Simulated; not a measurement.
**Fe3Ge (P6_3/mmc): from the first guess to the electronic structure**

What volume does Fe3Ge (P6_3/mmc) take, and is it a metal or an insulator at this level? The pressure is brought towards zero step by step, and the electronic structure follows.

Method: DFT PBE, scalar-relativistic, plane waves, PAW.

Spin polarisation is switched off on purpose; where the compound carries moments, volume, stiffness and gap are then not the real material's.

**1. The structure to begin with**

Symmetry: P6_3/mmc, No. 194, hexagonal system. Conventional cell: a = 5.169 Å, b = 5.169 Å, c = 4.222 Å, α = 90.00°, β = 90.00°, γ = 120.00°. Fe (site symmetry mm2) has 8 Fe at 2.50 to 2.67 Å and 4 Ge at 2.58 to 2.61 Å as nearest neighbours. Around Ge (site symmetry -6m2) lie 12 Fe at 2.58 to 2.61 Å.

As a file:

```cif
data_structure
_symmetry_space_group_name_H-M 'P6_3/mmc'
_symmetry_Int_Tables_number 194
_cell_length_a 5.1690
_cell_length_b 5.1690
_cell_length_c 4.2220
_cell_angle_alpha 90.000
_cell_angle_beta 90.000
_cell_angle_gamma 120.000
_cell_volume 97.69
loop_
_atom_site_label
_atom_site_type_symbol
_atom_site_symmetry_multiplicity
_atom_site_Wyckoff_symbol
_atom_site_fract_x
_atom_site_fract_y
_atom_site_fract_z
_atom_site_occupancy
Fe1 Fe 6 h 0.83900 0.67800 0.25000 1
Ge1 Ge 2 c 0.33333 0.66667 0.25000 1
```

**2. Full relaxation**

Contents of input.yaml:

```yaml
crystal:
  lattice:
    - [5.169, 0.0, 0.0]
    - [-2.5845, 4.4764853122, 0.0]
    - [0.0, 0.0, 4.222]
  atoms:
    - { symbol: Fe, position: [0.839, 0.678, 0.25] }
    - { symbol: Fe, position: [0.161, 0.839, 0.75] }
    - { symbol: Fe, position: [0.322, 0.161, 0.25] }
    - { symbol: Fe, position: [0.161, 0.322, 0.75] }
    - { symbol: Fe, position: [0.839, 0.161, 0.25] }
    - { symbol: Fe, position: [0.678, 0.839, 0.75] }
    - { symbol: Ge, position: [0.3333333333, 0.6666666667, 0.25] }
    - { symbol: Ge, position: [0.6666666667, 0.3333333333, 0.75] }
basis:
  ecutwfc: 420
  ecutrho_ratio: 4
kpoints:
  mp_grid: { grid: [8, 8, 8] }
hamiltonian:
  xc: pbe
scf:
  occupations: { method: gaussian, width: 0.05 }
output:
  forces: true
  stress: true
  eigenvalues: true
relax:
  f_tol: 0.01
  max_steps: 60
  cell: { stress_tol: 0.04 }
```

The run is started by

```bash
> dft run input.yaml --threads 2 --pin off --max-ram 5120MiB --backend cpu --events-out ev --progress --plain --runs-dir out
```

The log of the run:

```text
Warning: RAYON_NUM_THREADS=2 ignored (pool sized by the plan → 2); use --threads N
Engine: dft, x86_64-unknown-linux-gnu
Pseudopotentials: kind: paw
Pseudopotential: Fe, paw, valence charge 16, recommended cutoff 420 eV (normal), Fe.paw
Pseudopotential: Ge, paw, valence charge 14, recommended cutoff 420 eV (normal), Ge.paw
Functional definition: PBE
  parameter kappa = 0.804
  parameter beta = 0.06672455060314922
  exchange = pbe_x(kappa = kappa, mu = beta*pi^2/3)
  correlation = pbe_c(beta = beta)
Crystal: 8 atoms, lattice volume = 97.693 Å³
Basis set: ecut = 420 eV, 1881 PW (Γ), exchange–correlation on 72×72×60 points (8 copies of the dense FFT grid, shifted against one another)
Bands: 75, of which v1, the nominal top of the filled ones, is band 62 counted from 1 (61 counted from 0)
Symmetry: 24 space group operations
Space group: P63/mmc (ITA 194), of the structure as read, at distance tolerance 4.6e-5 Å
k-points: 50 of 512
Non-local potential: Fe, projectors of the file, l = 0: 3, l = 1: 2, l = 2: 3, l = 3: 1
Non-local potential: Ge, projectors of the file, l = 0: 2, l = 1: 2, l = 2: 3, l = 3: 1
PAW form: soft (Blöchl's): semilocal exchange-correlation on the pseudo side does not see the compensation charge
PAW one-centre angular grid: Fe, 590 points (default); XC on 64 Gauss nodes
PAW one-centre angular grid: Ge, 590 points (default); XC on 64 Gauss nodes
Initial density: superposition of atomic densities (neutral atoms: chi_scale 0, normalization atom), corrected by the library's trained network
Initial wavefunctions: pseudopotential atomic-orbital guess
Functional: x = pbe(κ = 0.804, μ = 0.2195149727645171), c = pbe(β = 0.06672455060314922)
SCF iter   1: F=—  HF=-35471.206349 eV  |F-HF|=—  |Δ(HF+E_count)|=         —  Δρ=5.32e-3  dr2=8.07e-3  ethr=1.77e-3  ⟨swp⟩=5.5  Hψ=11144  notcnv=0  defer=30
preconditioner: auto → Kerker (q_TF=auto, 2.839 Å⁻¹)  [metal: Δε(μ)=0.003 eV  Ē_g=10.252 eV  σ=0.050 eV  W_gap=0.03  n_scr=32 (ndim 8)  ℏωp=32.8 eV  f_vac=0.000  D(μ)=30.82/eV (n_scr^D=670)]
SCF iter   2: F=—  HF=-35471.208938 eV  |F-HF|=—  |Δ(HF+E_count)|=   2.59e-3  Δρ=2.36e-3  dr2=1.73e-3  ethr=6.51e-6  ⟨swp⟩=2.0  Hψ=5766  notcnv=0  defer=33
SCF iter   3: F=—  HF=-35471.209487 eV  |F-HF|=—  |Δ(HF+E_count)|=   5.49e-4  Δρ=1.45e-3  dr2=7.71e-4  ethr=1.40e-6  ⟨swp⟩=1.7  Hψ=3806  notcnv=0  defer=33
SCF iter   4: F=—  HF=-35471.209546 eV  |F-HF|=—  |Δ(HF+E_count)|=   5.88e-5  Δρ=3.54e-4  dr2=4.81e-5  ethr=6.22e-7  ⟨swp⟩=1.8  Hψ=3796  notcnv=0  defer=33
SCF iter   5: F=—  HF=-35471.209427 eV  |F-HF|=—  |Δ(HF+E_count)|=   1.18e-4  Δρ=1.35e-4  dr2=7.08e-6  ethr=3.88e-8  ⟨swp⟩=2.0  Hψ=4455  notcnv=0  defer=33
SCF iter   6: F=—  HF=-35471.209427 eV  |F-HF|=—  |Δ(HF+E_count)|=   2.03e-7  Δρ=2.11e-5  dr2=2.12e-7  ethr=5.71e-9  ⟨swp⟩=2.7  Hψ=5324  notcnv=0  defer=33
SCF iter   7: F=-35471.209427 eV  HF=-35471.209427 eV  |F-HF|=2.20e-8  |Δ(HF+E_count)|=   6.09e-8  Δρ=1.00e-5  dr2=3.30e-8  ethr=8.06e-11  ⟨swp⟩=7.7  Hψ=13936  notcnv=0
SCF 1 converged in 7 iterations: F = -35471.209427 eV  dr2 = 3.30e-8
relax step   1: F+E_penalty+E_count = -35471.20942731 eV  Δ(F+E_penalty+E_count) = +0.000e0 eV  max|allowed force component| = 4.050e-1 eV/Å  Δτ_max = 0.0000 Å  P = -16.455 GPa  Ω = 97.693 Å³  (7 SCF iters, dr2 threshold 1.00e-7 eV, accepted)
[... from here on, the SCF cycles and remarks between the steps are left out ...]
relax step   2: F+E_penalty+E_count = -35471.73569693 eV  Δ(F+E_penalty+E_count) = -5.263e-1 eV  max|allowed force component| = 2.938e-1 eV/Å  Δτ_max = 0.0232 Å  P = -3.440 GPa  Ω = 90.801 Å³  energy of the carried Pulay correction = +3.068e-3 eV  (8 SCF iters, dr2 threshold 8.00e-7 eV, accepted)
relax step   3: F+E_penalty+E_count = -35471.78208224 eV  Δ(F+E_penalty+E_count) = -4.639e-2 eV  max|allowed force component| = 3.528e-2 eV/Å  Δτ_max = 0.0173 Å  P = +1.963 GPa  Ω = 88.665 Å³  energy of the carried Pulay correction = +4.065e-3 eV  (7 SCF iters, dr2 threshold 8.00e-7 eV, accepted)
relax step   4: F+E_penalty+E_count = -35471.78647804 eV  Δ(F+E_penalty+E_count) = -4.396e-3 eV  max|allowed force component| = 2.392e-2 eV/Å  Δτ_max = 0.0003 Å  P = +0.256 GPa  Ω = 89.299 Å³  energy of the carried Pulay correction = +3.767e-3 eV  (6 SCF iters, dr2 threshold 8.00e-7 eV, accepted)
relax step   5: F+E_penalty+E_count = -35471.78664285 eV  Δ(F+E_penalty+E_count) = -1.648e-4 eV  max|allowed force component| = 1.145e-2 eV/Å  Δτ_max = 0.0021 Å  P = -0.013 GPa  Ω = 89.399 Å³  energy of the carried Pulay correction = +3.720e-3 eV  (6 SCF iters, dr2 threshold 3.25e-7 eV, accepted)
relax step   6: F+E_penalty+E_count = -35471.78667683 eV  Δ(F+E_penalty+E_count) = -3.397e-5 eV  max|allowed force component| = 1.515e-3 eV/Å  Δτ_max = 0.0008 Å  P = +0.007 GPa  Ω = 89.395 Å³  energy of the carried Pulay correction = +3.722e-3 eV  (6 SCF iters, dr2 threshold 1.58e-8 eV, accepted)
relax step   7: F+E_penalty+E_count = -35471.78253377 eV  Δ(F+E_penalty+E_count) = +4.143e-3 eV  max|allowed force component| = 1.632e-3 eV/Å  Δτ_max = 0.0000 Å  P = +0.036 GPa  Ω = 89.395 Å³  stress off target by 7.16e-2 GPa  SCF on the basis re-selected at this cell (its energy is not comparable with the rows above)  (8 SCF iters)
relax step   8: F+E_penalty+E_count = -35471.78253119 eV  Δ(F+E_penalty+E_count) = +2.576e-6 eV  max|allowed force component| = 7.076e-6 eV/Å  Δτ_max = 0.0001 Å  P = +0.000 GPa  Ω = 89.408 Å³  energy of the carried Pulay correction = -6.741e-6 eV  (6 SCF iters, dr2 threshold 1.28e-8 eV, accepted)
relax step   9: F+E_penalty+E_count = -35471.78253840 eV  Δ(F+E_penalty+E_count) = -7.210e-6 eV  max|allowed force component| = 1.264e-6 eV/Å  Δτ_max = 0.0000 Å  P = +0.000 GPa  Ω = 89.408 Å³  stress off target by 9.00e-4 GPa  SCF on the basis re-selected at this cell (its energy is not comparable with the rows above)  (9 SCF iters)
basis re-selected at this cell: Δ(F+E_penalty+E_count) = -7.210e-6 eV, ΔP = +0.000 GPa vs the last step (what re-selecting the basis moved, of the pressure what is left beyond the Pulay correction that the steps carried, after the strain that the cell walked since its last selection, with what the two solves' SCF thresholds leave and, on support functions, any second-order correction that the steps lacked; it is no measure of the basis error at this ecutwfc). This SCF's stress stands 9.00e-4 GPa from its target on what of the cell is left free (relax.cell.stress_tol is 4.00e-2 GPa) and its largest allowed force component is 1.26e-6 eV/Å (relax.f_tol is 1.00e-2 eV/Å): within both
SCF converged after 9 iterations
Free energy (F): -35471.782538 eV
Harris-Foulkes:  -35471.782538 eV  (|F-HF|=0.00e0)
Internal energy: -35471.748212 eV  (E = F + TS)
E sigma→0 (E₀):  -35471.765375 eV
Entropy (-TS):   -0.034327 eV (-4.291 meV/atom)
Fermi energy:    19.362048 eV
--- Per-component energies (eV) ---
  E_band       = -1197.620414
  E_kinetic    = 2357.577943
  E_local      = -15713.544913  (includes V_loc(G=0)·N_el)
  E_nonlocal   = 2138.405174
  E_hartree    = 6745.088272
  E_xc         = -867.490076
  E_vxc        = -1052.747003  (∫ρ·V_xc dr)
  E_paw        = -12234.793739  (= ΣΔE_a)
  E_vpaw       = -2417.493556  (= ΣTr[D̂ρ^β])
  E_aug_tail   = 0.005382  (compensation charges beyond the density's cutoff)
  E_ewald      = -17896.996255
  E_smearing   = -0.034327  (= −TS)
  E_closure    = -0.000000  (closes the sum)
  Σ components = -35471.782538   (vs F -35471.782538, Δ=0.00e0)
--- Forces (eV/Å), atoms counted from 1 ---
  atom   1  Fe     0.00000000    -0.00000126     0.00000000
  atom   2  Fe     0.00000109    -0.00000063    -0.00000000
  atom   3  Fe     0.00000109     0.00000063    -0.00000000
  atom   4  Fe    -0.00000000     0.00000126    -0.00000000
  atom   5  Fe    -0.00000109     0.00000063     0.00000000
  atom   6  Fe    -0.00000109    -0.00000063     0.00000000
  atom   7  Ge     0.00000000     0.00000000     0.00000000
  atom   8  Ge     0.00000000    -0.00000000    -0.00000000
  max |Σ_I F_I| component: 2.72e-17 eV/Å
--- Stress (GPa, compression-positive) ---
       -0.000008      -0.000000      -0.000000
       -0.000000      -0.000008       0.000000
       -0.000000       0.000000       0.000900
  P = ⅓ Tr σ = 0.0003 GPa (0.003 kbar)
--- Band table (eV; the first three rows and the last of 50) ---
  k-point 0: bands = ["-67.5096", "-67.4569", "-67.4569", "-67.4454", "-67.4257", "-67.4257", "-33.7927", "-33.7210", "-33.6720", "-33.6720", "-33.6391", "-33.6105", "-33.6105", "-33.5851", "-33.5851", "-33.5134", "-33.5083", "-33.5083", "-33.4543", "-33.3928", "-33.3928", "-33.3899", "-33.3855", "-33.3855", "-5.1211", "-5.1194", "-5.1194", "-5.1188", "-5.1188", "-5.1129", "-5.1129", "-5.1101", "-5.0979", "-5.0979", "7.0329", "10.2721", "14.6302", "14.7341", "14.7341", "14.9978", "14.9978", "15.2917", "15.5976", "16.0898", "16.0898", "16.5162", "16.5162", "16.6282", "17.2368", "17.3546", "17.6150", "17.8479", "17.8479", "18.0054", "18.0054", "18.9509", "18.9509", "19.1017", "19.1017", "19.3416", "19.3416", "19.3753", "19.3753", "19.4829", "20.2107", "20.2357", "20.4225", "20.4381", "20.9180", "20.9180", "21.5228", "21.5228", "23.2710", "24.2397", "26.5234"]
[... 3 lines left out ...]
--- Relaxed structure (7 steps of the walk, 7 accepted, 2 SCFs on fresh bases) ---
  F+E_penalty+E_count = -35471.78253840 eV   max|allowed force component| = 1.264e-6 eV/Å   (the final SCF, on the basis selected at the relaxed cell)
  cell:  # Å, volume = 89.4079 Å³
    - [5.070409001382786, 5.628964180922888e-37, 0.0]
    - [-2.535204500691393, 4.391103002774779, 0.0]
    - [0.0, 0.0, 4.015679586072425]
  atoms:
    - { symbol: Fe, position: [0.8342929849975096, 0.6685859699950191, 0.25000000000000006] }
    - { symbol: Fe, position: [0.1657070150024907, 0.8342929849975096, 0.7500000000000001] }
    - { symbol: Fe, position: [0.3314140300049812, 0.1657070150024906, 0.25000000000000006] }
    - { symbol: Fe, position: [0.1657070150024906, 0.3314140300049812, 0.7500000000000001] }
    - { symbol: Fe, position: [0.8342929849975094, 0.1657070150024906, 0.25000000000000006] }
    - { symbol: Fe, position: [0.668585969995019, 0.8342929849975096, 0.7500000000000001] }
    - { symbol: Ge, position: [0.3333333333333333, 0.6666666666666667, 0.25000000000000006] }
    - { symbol: Ge, position: [0.6666666666666667, 0.3333333333333333, 0.7500000000000001] }
```

It took 68 s on 2 threads of Intel Xeon 6975P-C (Granite Rapids), shared host; peak memory 0.64 GiB.

How the relaxation went:

```csv
step,energy from step 1 (meV/atom),largest force component (eV/Å),pressure (GPa),volume (Å³/atom)
1,0.0,0.405,-16.45,12.212
2,-65.8,0.294,-3.44,11.350
3,-71.6,0.035,1.96,11.083
4,-72.1,0.024,0.26,11.162
5,-72.2,0.011,-0.01,11.175
6,-72.2,0.002,0.01,11.174
7,-71.6,0.002,0.04,11.174
8,-71.6,0.000,0.00,11.176
9,-71.6,0.000,0.00,11.176
```

Step 1 is the start. Step 7 repeats a cell on a basis chosen anew, so the energy can jump there without a move. Step 9 repeats the geometry before it on a plane-wave basis chosen anew for the final cell, which leaves the energy as it was.

This gives: volume 11.176 Å³/atom, pressure 0.00 GPa, no gap.

**3. Full relaxation once more, on the mesh of the new cell**

Contents of input.yaml:

```yaml
crystal:
  lattice:
    - [5.0704090014, 0.0, 0.0]
    - [-2.5352045007, 4.3911030028, 0.0]
    - [0.0, 0.0, 4.0156795861]
  atoms:
    - { symbol: Fe, position: [0.834292985, 0.66858597, 0.25] }
    - { symbol: Fe, position: [0.165707015, 0.834292985, 0.75] }
    - { symbol: Fe, position: [0.33141403, 0.165707015, 0.25] }
    - { symbol: Fe, position: [0.165707015, 0.33141403, 0.75] }
    - { symbol: Fe, position: [0.834292985, 0.165707015, 0.25] }
    - { symbol: Fe, position: [0.66858597, 0.834292985, 0.75] }
    - { symbol: Ge, position: [0.3333333333, 0.6666666667, 0.25] }
    - { symbol: Ge, position: [0.6666666667, 0.3333333333, 0.75] }
basis:
  ecutwfc: 420
  ecutrho_ratio: 4
kpoints:
  mp_grid: { grid: [8, 8, 8] }
hamiltonian:
  xc: pbe
scf:
  occupations: { method: gaussian, width: 0.05 }
output:
  forces: true
  stress: true
  eigenvalues: true
relax:
  f_tol: 0.01
  max_steps: 30
  cell: { stress_tol: 0.04 }
```

The run is started by

```bash
> dft run input.yaml --threads 2 --pin off --max-ram 5120MiB --backend cpu --events-out ev --progress --plain --runs-dir out
```

The log of the run (excerpt; [...] marks lines left out):

```text
Warning: RAYON_NUM_THREADS=2 ignored (pool sized by the plan → 2); use --threads N
[...]
[... 4 set-up lines as earlier in the session ...]
[...]
Crystal: 8 atoms, lattice volume = 89.408 Å³
Basis set: ecut = 420 eV, 1783 PW (Γ), exchange–correlation on 72×72×54 points (8 copies of the dense FFT grid, shifted against one another)
Bands: 75, of which v1, the nominal top of the filled ones, is band 62 counted from 1 (61 counted from 0)
[... 1 set-up line as earlier in the session ...]
Space group: P63/mmc (ITA 194), of the structure as read, at distance tolerance 4.5e-5 Å
k-points: 50 of 512
[...]
SCF iter   1: F=—  HF=-35471.781894 eV  |F-HF|=—  |Δ(HF+E_count)|=         —  Δρ=7.06e-3  dr2=9.19e-3  ethr=1.77e-3  ⟨swp⟩=5.8  Hψ=11414  notcnv=0  defer=28
[...]
        0.000000       0.000000       0.000897
  P = ⅓ Tr σ = 0.0003 GPa (0.003 kbar)
--- Band table (eV; the first three rows and the last of 50) ---
[...]
--- Relaxed structure (1 steps of the walk, 1 accepted, 1 SCFs on fresh bases) ---
  F+E_penalty+E_count = -35471.78253840 eV   max|allowed force component| = 1.701e-6 eV/Å   (the final SCF, on the basis selected at the relaxed cell)
  cell:  # Å, volume = 89.4079 Å³
    - [5.070409001405954, 0.0, 0.0]
    - [-2.535204500702977, 4.391103002794844, 0.0]
    - [0.0, 0.0, 4.0156795861]
  atoms:
    - { symbol: Fe, position: [0.834292985, 0.66858597, 0.25] }
    - { symbol: Fe, position: [0.165707015, 0.834292985, 0.75] }
    - { symbol: Fe, position: [0.33141403, 0.165707015, 0.25] }
    - { symbol: Fe, position: [0.165707015, 0.33141403, 0.75] }
    - { symbol: Fe, position: [0.834292985, 0.165707015, 0.25] }
    - { symbol: Fe, position: [0.6685859700000001, 0.834292985, 0.75] }
    - { symbol: Ge, position: [0.33333333333333326, 0.6666666666666667, 0.25] }
    - { symbol: Ge, position: [0.6666666666666669, 0.3333333333333333, 0.75] }
```

Wall time 12 s (2 threads of Intel Xeon 6975P-C (Granite Rapids), shared host); peak memory 0.63 GiB.

Step by step:

```csv
step,energy from step 1 (meV/atom),largest force component (eV/Å),pressure (GPa),volume (Å³/atom)
1,0.0,0.000,0.00,11.176
2,0.0,0.000,0.00,11.176
```

Step 1 is the start. Step 2 repeats the geometry before it on a plane-wave basis chosen anew for the final cell, which leaves the energy as it was. The run keeps the 24 symmetry operations that it found, so it can't reach a distortion that breaks them.

Result: volume 11.176 Å³/atom, pressure 0.00 GPa, no gap.

**4. The cell, before and after**

The cell before and after:

| cell as typed | before | after | change |
| --- | --- | --- | --- |
| a (Å) | 5.169 | 5.070 | -1.9 % |
| b (Å) | 5.169 | 5.070 | -1.9 % |
| c (Å) | 4.222 | 4.016 | -4.9 % |
| volume (Å³/atom) | 12.212 | 11.176 | -8.5 % |
| shortest distance (Å) | 2.497 | 2.480 | -0.7 % |
| space group | P6_3/mmc | P6_3/mmc | same |

[end of part 1 of 2]
